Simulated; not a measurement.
# ScAu2: how the settings move a relaxation

Question: which choices in the input matter for ScAu2?

Method: reference: DFT, PBE, PAW with the program's default frozen-core files, scalar-relativistic.

1 further run of the same task is left out (it didn't finish).

## Step 1: The starting structure

It takes space group I4/mmm (No. 139, tetragonal). Conventional cell: a = 3.544 Å, b = 3.544 Å, c = 8.777 Å, α = 90.00°, β = 90.00°, γ = 90.00°. Sc (site symmetry 4/mmm) is surrounded by 10 Au at 2.89 to 2.96 Å. Around Au (site symmetry 4mm) lie 5 Au at 2.86 to 2.93 Å and 5 Sc at 2.89 to 2.96 Å.

Structure file:

```
Sc Au
1.0
    -1.77209    1.77209    4.38851
     1.77209   -1.77209    4.38851
     1.77209    1.77209   -4.38851
Sc Au
1 2
Direct
  0.00000 0.00000 0.00000
  0.66311 0.66311 0.00000
  0.33689 0.33689 0.00000
```

## Step 2: Reference

Contents of input.yaml:

```yaml
crystal:
  lattice:
    - [-1.7720936272, 1.7720936272, 4.388505034]
    - [1.7720936272, -1.7720936272, 4.388505034]
    - [1.7720936272, 1.7720936272, -4.388505034]
  atoms:
    - { symbol: Sc, position: [0.0, 0.0, 0.0] }
    - { symbol: Au, position: [0.66310853, 0.66310853, 0.0] }
    - { symbol: Au, position: [0.33689147, 0.33689147, 0.0] }
kpoints:
  mp_grid: { grid: [14, 14, 14] }
scf:
  occupations: { method: fermi_dirac, width: 0.05 }
hamiltonian:
  xc: pbe
  pseudopotentials: { kind: paw }
output:
  forces: true
  stress: true
relax:
  f_tol: 0.005
  max_steps: 50
  cell: {}
```

On the command line:

```console
dft run input.yaml --threads 2 --pin off --max-ram 6144MiB --backend cpu --events-out ev --progress --plain --runs-dir out
```

From the output:

```text
[...]
Basis set: ecut = 420 eV, 1079 PW (Γ), FFT grids on a1+a3, a2+a3, a3, exchange–correlation on 48×48×72 points (8 copies of the dense FFT grid, shifted against one another)
[...]
k-points: 244 of 2744
[...]
SCF iter   1: F=—  HF=-28436.950367 eV  |F-HF|=—  |Δ(HF+E_count)|=         —  Δρ=1.93e-3  dr2=7.08e-4  ethr=1.77e-3  ⟨swp⟩=4.3  Hψ=23990  notcnv=0
preconditioner: auto → Kerker (q_TF=auto, 2.675 Å⁻¹)  [metal: Δε(μ)=0.015 eV  Ē_g=6.711 eV  σ=0.050 eV  W_gap=0.08  n_scr=14 (ndim 8)  ℏωp=25.0 eV  f_vac=0.000  D(μ)=1.27/eV (n_scr^D=10)]
SCF iter   2: F=—  HF=-28436.951931 eV  |F-HF|=—  |Δ(HF+E_count)|=   1.56e-3  Δρ=1.12e-3  dr2=2.86e-4  ethr=1.44e-6  ⟨swp⟩=2.8  Hψ=15962  notcnv=0
[...]
relax step   1: F+E_penalty+E_count = -28436.95207795 eV  Δ(F+E_penalty+E_count) = +0.000e0 eV  max|allowed force component| = 4.733e-3 eV/Å  Δτ_max = 0.0000 Å  P = +2.299 GPa  Ω = 55.125 Å³  (6 SCF iters, dr2 threshold 1.00e-7 eV, accepted)
[...]
Basis set: ecut = 420 eV, 1091 PW (Γ), FFT grids on a1+a3, a2+a3, a3, exchange–correlation on 48×48×72 points (8 copies of the dense FFT grid, shifted against one another)
[...]
relax step   2: F+E_penalty+E_count = -28436.93657646 eV  Δ(F+E_penalty+E_count) = +1.550e-2 eV  max|allowed force component| = 7.685e-3 eV/Å  Δτ_max = 0.0051 Å  P = -3.598 GPa  Ω = 58.035 Å³  energy of the carried Pulay correction = -8.743e-4 eV  (7 SCF iters
[...]
relax step   3: F+E_penalty+E_count = -28436.95891719 eV  Δ(F+E_penalty+E_count) = -6.839e-3 eV  max|allowed force component| = 5.095e-3 eV/Å  Δτ_max = 0.0015 Å  P = -0.151 GPa  Ω = 56.226 Å³  energy of the carried Pulay correction = -3.358e-4 eV  (10 SCF iter
[...]
relax step   4: F+E_penalty+E_count = -28436.95897551 eV  Δ(F+E_penalty+E_count) = -5.832e-5 eV  max|allowed force component| = 1.928e-3 eV/Å  Δτ_max = 0.0004 Å  P = -0.006 GPa  Ω = 56.157 Å³  energy of the carried Pulay correction = -3.149e-4 eV  (4 SCF iters
[...]
SCF iter   5: F=—  HF=-28436.959285 eV  |F-HF|=—  |Δ(HF+E_count)|=   1.04e-9  Δρ=3.90e-7  dr2=1.47e-10  ethr=2.86e-12  ⟨swp⟩=2.1  Hψ=11111  notcnv=0
SCF iter   6: F=-28436.959285 eV  HF=-28436.959285 eV  |F-HF|=7.28e-12  |Δ(HF+E_count)|=  1.82e-11  Δρ=9.33e-8  dr2=4.30e-12  ethr=1.00e-12  ⟨swp⟩=5.9  Hψ=31068  notcnv=0
[...]
relax step   5: F+E_penalty+E_count = -28436.95928479 eV  Δ(F+E_penalty+E_count) = -3.093e-4 eV  max|allowed force component| = 1.888e-3 eV/Å  Δτ_max = 0.0000 Å  P = -0.009 GPa  Ω = 56.157 Å³  stress off target by 1.92e-2 GPa  SCF on the basis re-selected at t
[...]
SCF converged after 6 iterations
Free energy (F): -28436.959285 eV
[...]
E sigma→0 (E₀):  -28436.954159 eV
[...]
Fermi energy:    16.849780 eV
[...]
  P = ⅓ Tr σ = -0.0088 GPa (-0.088 kbar)
--- Relaxed structure (4 steps of the walk, 3 accepted, 1 SCFs on fresh bases) ---
[...]
```

It took 33 s on 2 threads of Arm Neoverse V2, shared host; peak memory 0.57 GiB.

## Step 3: Changed: xc r2scan

Changes to input.yaml since step 2:

```diff
@@ -14,3 +14,3 @@
 hamiltonian:
-  xc: pbe
+  xc: r2scan
   pseudopotentials: { kind: paw }
```

On the command line:

```console
dft run input.yaml --threads 2 --pin off --max-ram 6144MiB --backend cpu --events-out ev --progress --plain --runs-dir out
```

What it wrote:

```text
basis.fft_grid_basis auto: the FFT boxes are laid along the combinations [[1, 0, 1], [0, 1, 1], [0, 0, 1]] of the cell's own vectors, 3.544, 3.544 and 5.054 Å long. The dense box has 27×27×40 points. Along the cell's own vectors, as sized, it would have 40×40×40, 2.19 times as many. Of the 16 symmetry operations that the crystal satisfies within crystal.symmetry.tolerance (time reversal apart; of a slab, those that keep its plane) the dense box along the cell's own vectors carries 16, and the one as laid loses 12 of those. basis.fft_grid_basis: typed keeps the cell's own vectors: state it where this run's energies or levels are differenced outside the engine with another run's, or held beside a run that keeps those vectors.
Engine: dft
Pseudopotentials: kind: paw
Pseudopotential: Sc, paw, valence charge 11, recommended cutoff 500 eV (meta_gga)
Pseudopotential: Au, paw, valence charge 19, recommended cutoff 500 eV (meta_gga)
Functional definition: r2SCAN
  parameter k0 = 0.174
  parameter k1 = 0.065
  parameter a1 = 4.9479
  exchange = r2scan_x(k0 = k0, k1 = k1, a1 = a1)
  correlation = r2scan_c
Crystal: 3 atoms, lattice volume = 55.125 Å³
Basis set: ecut = 500 eV, 1397 PW (Γ), FFT grids on a1+a3, a2+a3, a3, exchange–correlation on 108×108×160 points (64 copies of the dense FFT grid, shifted against one another)
Bands: 30, of which v1, the nominal top of the filled ones, is band 25 counted from 1 (24 counted from 0)
Symmetry: 16 space group operations
Space group: I4/mmm (ITA 139), of the structure as read, at distance tolerance 3.8e-5 Å
k-points: 244 of 2744
Non-local potential: Sc, projectors of the file, l = 0: 3, l = 1: 2, l = 2: 3, l = 3: 1
Non-local potential: Au, projectors of the file, l = 0: 3, l = 1: 2, l = 2: 2, l = 3: 1
PAW form: soft (Blöchl's): semilocal exchange-correlation on the pseudo side does not see the compensation charge
PAW frozen core: Sc, regenerated for the run's functional (the file was generated under x = pbe(κ = 0.804, μ = 0.2195149727645171), c = pbe(β = 0.06672455060314922))
PAW frozen core: Au, regenerated for the run's functional (the file was generated under x = pbe(κ = 0.804, μ = 0.2195149727645171), c = pbe(β = 0.06672455060314922))
PAW one-centre angular grid: Sc, 590 points (default); XC on 160 Gauss nodes
PAW one-centre angular grid: Au, 590 points (default); XC on 160 Gauss nodes
Initial density: superposition of atomic densities (neutral atoms: chi_scale 0, normalization atom), corrected by the library's trained network
Initial wavefunctions: pseudopotential atomic-orbital guess
Functional: x = r2scan, c = r2scan; τ floored in thin density (d = 2e-4 eV/Å³)
SCF iter   1: F=—  HF=-28470.250069 eV  |F-HF|=—  |Δ(HF+E_count)|=         —  Δρ=1.72e-2  dr2=2.73e-1  dr2_τ=3.59e-2  ethr=1.77e-3  ⟨swp⟩=4.8  Hψ=24212  notcnv=0
preconditioner: auto → Kerker (q_TF=auto, 2.675 Å⁻¹)  [metal: Δε(μ)=0.015 eV  Ē_g=7.492 eV  σ=0.050 eV  W_gap=0.07  n_scr=14 (ndim 8)  ℏωp=25.0 eV  f_vac=0.000  D(μ)=1.22/eV (n_scr^D=10)]
SCF iter   2: F=—  HF=-28470.248427 eV  |F-HF|=—  |Δ(HF+E_count)|=   1.64e-3  Δρ=5.72e-3  dr2=3.43e-2  dr2_τ=4.21e-3  ethr=5.58e-4  ⟨swp⟩=2.6  Hψ=12338  notcnv=0  defer=198
SCF iter   3: F=—  HF=-28470.246164 eV  |F-HF|=—  |Δ(HF+E_count)|=   2.26e-3  Δρ=2.33e-3  dr2=2.19e-3  dr2_τ=2.90e-4  ethr=7.00e-5  ⟨swp⟩=2.7  Hψ=11103  notcnv=0  defer=198
SCF iter   4: F=—  HF=-28470.247262 eV  |F-HF|=—  |Δ(HF+E_count)|=   1.10e-3  Δρ=5.69e-4  dr2=2.21e-4  dr2_τ=9.72e-6  ethr=4.48e-6  ⟨swp⟩=2.0  Hψ=14239  notcnv=0  defer=198
SCF iter   5: F=—  HF=-28470.247364 eV  |F-HF|=—  |Δ(HF+E_count)|=   1.02e-4  Δρ=1.96e-4  dr2=2.88e-5  dr2_τ=2.35e-6  ethr=4.51e-7  ⟨swp⟩=2.0  Hψ=10157  notcnv=0  defer=198
SCF iter   6: F=—  HF=-28470.247384 eV  |F-HF|=—  |Δ(HF+E_count)|=   2.03e-5  Δρ=4.54e-5  dr2=9.68e-7  dr2_τ=6.75e-8  ethr=5.88e-8  ⟨swp⟩=2.0  Hψ=10298  notcnv=0  defer=197
SCF iter   7: F=—  HF=-28470.247385 eV  |F-HF|=—  |Δ(HF+E_count)|=   8.80e-7  Δρ=1.83e-5  dr2=2.24e-7  dr2_τ=5.09e-9  ethr=2.04e-10  ⟨swp⟩=5.0  Hψ=26488  notcnv=0
SCF iter   8: F=-28470.247385 eV  HF=-28470.247385 eV  |F-HF|=1.55e-8  |Δ(HF+E_count)|=   2.00e-7  Δρ=5.09e-6  dr2=3.14e-8  dr2_τ=1.30e-9  ethr=2.04e-10  ⟨swp⟩=4.3  Hψ=23541  notcnv=0
SCF 1 converged in 8 iterations: F = -28470.247385 eV  dr2 = 3.14e-8
relax step   1: F+E_penalty+E_count = -28470.24738522 eV  Δ(F+E_penalty+E_count) = +0.000e0 eV  max|allowed force component| = 1.069e-3 eV/Å  Δτ_max = 0.0000 Å  P = -0.462 GPa  Ω = 55.125 Å³  (8 SCF iters, dr2 threshold 1.00e-7 eV, accepted)
Crystal: 3 atoms, lattice volume = 54.565 Å³
Basis set: ecut = 500 eV, 1371 PW (Γ), FFT grids on a1+a3, a2+a3, a3, exchange–correlation on 108×108×160 points (64 copies of the dense FFT grid, shifted against one another)
Initial density: handed on by an earlier stage of this run
Initial wavefunctions: those handed on with the density
iter 1 solved again at ethr=1.02e-5 eV; its pass at ethr=3.10e-3 eV (dr2=5.02e-3 eV) is discarded
SCF iter   1: F=—  HF=-28470.238887 eV  |F-HF|=—  |Δ(HF+E_count)|=         —  Δρ=2.24e-3  dr2=5.70e-3  dr2_τ=7.44e-3  ethr=1.02e-5  ⟨swp⟩=2.4  Hψ=32292  notcnv=0
preconditioner: auto → Kerker (q_TF=auto, 2.680 Å⁻¹)  [metal: Δε(μ)=0.009 eV  Ē_g=7.161 eV  σ=0.050 eV  W_gap=0.05  n_scr=14 (ndim 8)  ℏωp=25.1 eV  f_vac=0.000  D(μ)=1.18/eV (n_scr^D=10)]
SCF iter   2: F=—  HF=-28470.247014 eV  |F-HF|=—  |Δ(HF+E_count)|=   8.13e-3  Δρ=7.71e-4  dr2=7.53e-4  dr2_τ=1.16e-4  ethr=1.02e-5  ⟨swp⟩=2.1  Hψ=10614  notcnv=0
SCF iter   3: F=—  HF=-28470.246933 eV  |F-HF|=—  |Δ(HF+E_count)|=   8.06e-5  Δρ=3.80e-4  dr2=1.52e-4  dr2_τ=7.19e-6  ethr=1.54e-6  ⟨swp⟩=1.6  Hψ=7551  notcnv=0
SCF iter   4: F=—  HF=-28470.246921 eV  |F-HF|=—  |Δ(HF+E_count)|=   1.22e-5  Δρ=1.14e-4  dr2=1.15e-5  dr2_τ=8.81e-7  ethr=3.09e-7  ⟨swp⟩=2.8  Hψ=13092  notcnv=0
SCF iter   5: F=—  HF=-28470.246920 eV  |F-HF|=—  |Δ(HF+E_count)|=   5.43e-7  Δρ=4.23e-5  dr2=1.63e-6  dr2_τ=5.03e-8  ethr=2.34e-8  ⟨swp⟩=2.5  Hψ=10438  notcnv=0
SCF iter   6: F=-28470.246921 eV  HF=-28470.246921 eV  |F-HF|=5.04e-8  |Δ(HF+E_count)|=   4.69e-7  Δρ=1.28e-5  dr2=6.59e-8  dr2_τ=4.90e-9  ethr=6.12e-10  ⟨swp⟩=4.8  Hψ=26881  notcnv=0
SCF 2 converged in 6 iterations: F = -28470.246921 eV  dr2 = 6.59e-8
relax step   2: F+E_penalty+E_count = -28470.24692086 eV  Δ(F+E_penalty+E_count) = +4.644e-4 eV  max|allowed force component| = 3.124e-3 eV/Å  Δτ_max = 0.0016 Å  P = +0.929 GPa  Ω = 54.565 Å³  energy of the carried Pulay correction = +3.206e-4 eV  (6 SCF iters, dr2 threshold 3.00e-7 eV, rejected (line search))
Crystal: 3 atoms, lattice volume = 54.939 Å³
Basis set: ecut = 500 eV, 1379 PW (Γ), FFT grids on a1+a3, a2+a3, a3, exchange–correlation on 108×108×160 points (64 copies of the dense FFT grid, shifted against one another)
iter 1 solved again at ethr=4.47e-6 eV; its pass at ethr=3.10e-3 eV (dr2=2.19e-3 eV) is discarded
SCF iter   1: F=—  HF=-28470.244142 eV  |F-HF|=—  |Δ(HF+E_count)|=         —  Δρ=1.50e-3  dr2=2.58e-3  dr2_τ=3.31e-3  ethr=4.47e-6  ⟨swp⟩=2.4  Hψ=32239  notcnv=0
preconditioner: auto → Kerker (q_TF=auto, 2.677 Å⁻¹)  [metal: Δε(μ)=0.007 eV  Ē_g=7.180 eV  σ=0.050 eV  W_gap=0.03  n_scr=14 (ndim 8)  ℏωp=25.0 eV  f_vac=0.000  D(μ)=1.19/eV (n_scr^D=10)]
SCF iter   2: F=—  HF=-28470.247845 eV  |F-HF|=—  |Δ(HF+E_count)|=   3.70e-3  Δρ=5.33e-4  dr2=3.68e-4  dr2_τ=5.38e-5  ethr=4.47e-6  ⟨swp⟩=2.2  Hψ=10598  notcnv=0
SCF iter   3: F=—  HF=-28470.247805 eV  |F-HF|=—  |Δ(HF+E_count)|=   4.01e-5  Δρ=2.63e-4  dr2=7.68e-5  dr2_τ=3.64e-6  ethr=7.51e-7  ⟨swp⟩=1.6  Hψ=7549  notcnv=0
SCF iter   4: F=—  HF=-28470.247800 eV  |F-HF|=—  |Δ(HF+E_count)|=   5.37e-6  Δρ=7.90e-5  dr2=5.88e-6  dr2_τ=4.22e-7  ethr=1.57e-7  ⟨swp⟩=2.8  Hψ=13036  notcnv=0
SCF iter   5: F=—  HF=-28470.247797 eV  |F-HF|=—  |Δ(HF+E_count)|=   2.55e-6  Δρ=2.91e-5  dr2=7.96e-7  dr2_τ=2.36e-8  ethr=1.20e-8  ⟨swp⟩=2.6  Hψ=10472  notcnv=0
SCF iter   6: F=—  HF=-28470.247798 eV  |F-HF|=—  |Δ(HF+E_count)|=   4.16e-7  Δρ=8.83e-6  dr2=3.03e-8  dr2_τ=2.20e-9  ethr=1.62e-9  ⟨swp⟩=2.0  Hψ=10317  notcnv=0
SCF iter   7: F=—  HF=-28470.247798 eV  |F-HF|=—  |Δ(HF+E_count)|=   3.72e-8  Δρ=2.40e-6  dr2=3.47e-9  dr2_τ=2.87e-10  ethr=6.18e-11  ⟨swp⟩=2.0  Hψ=10371  notcnv=0
SCF iter   8: F=—  HF=-28470.247798 eV  |F-HF|=—  |Δ(HF+E_count)|=   3.53e-9  Δρ=6.70e-7  dr2=2.34e-10  dr2_τ=1.45e-11  ethr=7.09e-12  ⟨swp⟩=2.0  Hψ=10847  notcnv=0
SCF iter   9: F=-28470.247798 eV  HF=-28470.247798 eV  |F-HF|=1.46e-11  |Δ(HF+E_count)|=  2.33e-10  Δρ=1.20e-7  dr2=6.72e-12  dr2_τ=4.08e-13  ethr=1.00e-12  ⟨swp⟩=6.1  Hψ=34770  notcnv=0
SCF 3 converged in 9 iterations: F = -28470.247798 eV  dr2 = 6.72e-12
relax step   3: F+E_penalty+E_count = -28470.24779789 eV  Δ(F+E_penalty+E_count) = -4.127e-4 eV  max|allowed force component| = 1.407e-3 eV/Å  Δτ_max = 0.0005 Å  P = -0.002 GPa  Ω = 54.939 Å³  energy of the carried Pulay correction = +1.065e-4 eV  (9 SCF iters, accepted)
Initial wavefunctions: pseudopotential atomic-orbital guess (no wavefunctions were taken with the density)
iter 1 solved again at ethr=1.24e-8 eV; its pass at ethr=3.10e-3 eV (dr2=6.07e-6 eV) is discarded
SCF iter   1: F=—  HF=-28470.247696 eV  |F-HF|=—  |Δ(HF+E_count)|=         —  Δρ=9.44e-6  dr2=5.53e-9  dr2_τ=5.45e-8  ethr=1.24e-8  ⟨swp⟩=4.2  Hψ=48525  notcnv=0
preconditioner: auto → Kerker (q_TF=auto, 2.677 Å⁻¹)  [metal: Δε(μ)=0.021 eV  Ē_g=7.154 eV  σ=0.050 eV  W_gap=0.10  n_scr=14 (ndim 8)  ℏωp=25.0 eV  f_vac=0.000  D(μ)=1.19/eV (n_scr^D=10)]
SCF iter   2: F=—  HF=-28470.247697 eV  |F-HF|=—  |Δ(HF+E_count)|=   1.26e-6  Δρ=5.07e-6  dr2=1.58e-9  dr2_τ=2.44e-9  ethr=1.13e-11  ⟨swp⟩=2.4  Hψ=12327  notcnv=0
SCF iter   3: F=-28470.247697 eV  HF=-28470.247697 eV  |F-HF|=1.82e-11  |Δ(HF+E_count)|=   3.47e-9  Δρ=2.45e-7  dr2=8.86e-12  dr2_τ=1.14e-11  ethr=1.00e-12  ⟨swp⟩=4.2  Hψ=37431  notcnv=0
SCF 4 converged in 3 iterations: F = -28470.247697 eV  dr2 = 8.86e-12
relax step   4: F+E_penalty+E_count = -28470.24769735 eV  Δ(F+E_penalty+E_count) = +1.005e-4 eV  max|allowed force component| = 1.387e-3 eV/Å  Δτ_max = 0.0000 Å  P = -0.004 GPa  Ω = 54.939 Å³  stress off target by 2.54e-2 GPa  SCF on the basis re-selected at this cell (its energy is not comparable with the rows above)  (3 SCF iters)
basis re-selected at this cell: Δ(F+E_penalty+E_count) = +1.005e-4 eV, ΔP = -0.001 GPa vs the last step (what re-selecting the basis moved, of the pressure what is left beyond the Pulay correction that the steps carried, after the strain that the cell walked since its last selection, with what the two solves' SCF thresholds leave and, on support functions, any second-order correction that the steps lacked; it is no measure of the basis error at this ecutwfc). This SCF's stress stands 2.54e-2 GPa from its target on what of the cell is left free (relax.cell.stress_tol is 5.00e-2 GPa) and its largest allowed force component is 1.39e-3 eV/Å (relax.f_tol is 5.00e-3 eV/Å): within both
SCF converged after 3 iterations
Free energy (F): -28470.247697 eV
Harris-Foulkes:  -28470.247697 eV  (|F-HF|=1.82e-11)
Internal energy: -28470.238202 eV  (E = F + TS)
E sigma→0 (E₀):  -28470.242950 eV
Entropy (-TS):   -0.009496 eV (-3.165 meV/atom)
Fermi energy:    17.282269 eV
--- Per-component energies (eV) ---
  E_band       = -693.394899
  E_kinetic    = 1472.414552
  E_local      = -4630.597301  (includes V_loc(G=0)·N_el)
  E_nonlocal   = 225.734079
  E_hartree    = 1907.829057
  E_xc         = -539.807429
  E_vxc        = -761.272951  (∫ρ·V_xc dr)
  E_paw        = -20422.932515  (= ΣΔE_a)
  E_vpaw       = -867.659029  (= ΣTr[D̂ρ^β])
  E_aug_tail   = 0.001485  (compensation charges beyond the density's cutoff)
  E_vtau       = 52.326050  (kinetic-family band-sum trace: ∫τ·v_τ [+ j·A + Jᵃ·Aᵃ] dr)
  E_ewald      = -6482.288989
  E_core_change = -0.591139  (= ΣΔE_core)
  E_smearing   = -0.009496  (= −TS)
  E_closure    = 0.000000  (closes the sum)
  Σ components = -28470.247697   (vs F -28470.247697, Δ=0.00e0)
--- Forces (eV/Å), atoms counted from 1 ---
  atom   1  Sc     0.00000000     0.00000000     0.00000000
  atom   2  Au     0.00000000     0.00000000     0.00138682
  atom   3  Au     0.00000000     0.00000000    -0.00138682
  max |Σ_I F_I| component: 4.86e-17 eV/Å
--- Stress (GPa, compression-positive) ---
        0.007199       0.000000      -0.000000
        0.000000       0.007199      -0.000000
       -0.000000      -0.000000      -0.025379
  P = ⅓ Tr σ = -0.0037 GPa (-0.037 kbar)
--- Relaxed structure (3 steps of the walk, 2 accepted, 1 SCFs on fresh bases) ---
  F+E_penalty+E_count = -28470.24769735 eV   max|allowed force component| = 1.387e-3 eV/Å   (the final SCF, on the basis selected at the relaxed cell)
  cell:  # Å, volume = 54.9390 Å³
    - [-1.7707616265437938, 1.7707616265437938, 4.380267540641094]
    - [1.7707616265437938, -1.7707616265437938, 4.380267540641094]
    - [1.7707616265437938, 1.7707616265437938, -4.380267540641094]
  atoms:
    - { symbol: Sc, position: [-5.8998078685127275e-36, -3.211083998509634e-36, -6.368030218428381e-36] }
    - { symbol: Au, position: [0.6631677993235823, 0.6631677993235823, 4.8951246999891675e-36] }
    - { symbol: Au, position: [0.33683220067641767, 0.33683220067641767, 2.4527046306694317e-36] }
```

Wall time 61 s (2 threads of Arm Neoverse V2, shared host); peak memory 0.77 GiB.

After a change of functional the difference of the totals has no physical meaning; the final volume goes from 56.16 to 54.94 Å³. Cost: 26 SCF cycles against 33, 61 s against 33 s.

## Step 4: All runs together

| run | ending | energy change | pressure (GPa) | gap (eV) | force (eV/Å) | cycles | time |
| --- | --- | --- | --- | --- | --- | --- | --- |
| reference | converged | - | 0.0 | 0.00 | 0.00 | 33 | 33 s |
| 1: xc r2scan | converged | not comparable | 0.0 | 0.00 | 0.00 | 26 | 61 s |

A change of functional puts the total energy on another scale; the final volume goes from 56.16 to 54.94 Å³. Cost: 26 SCF cycles against 33, 61 s against 33 s.
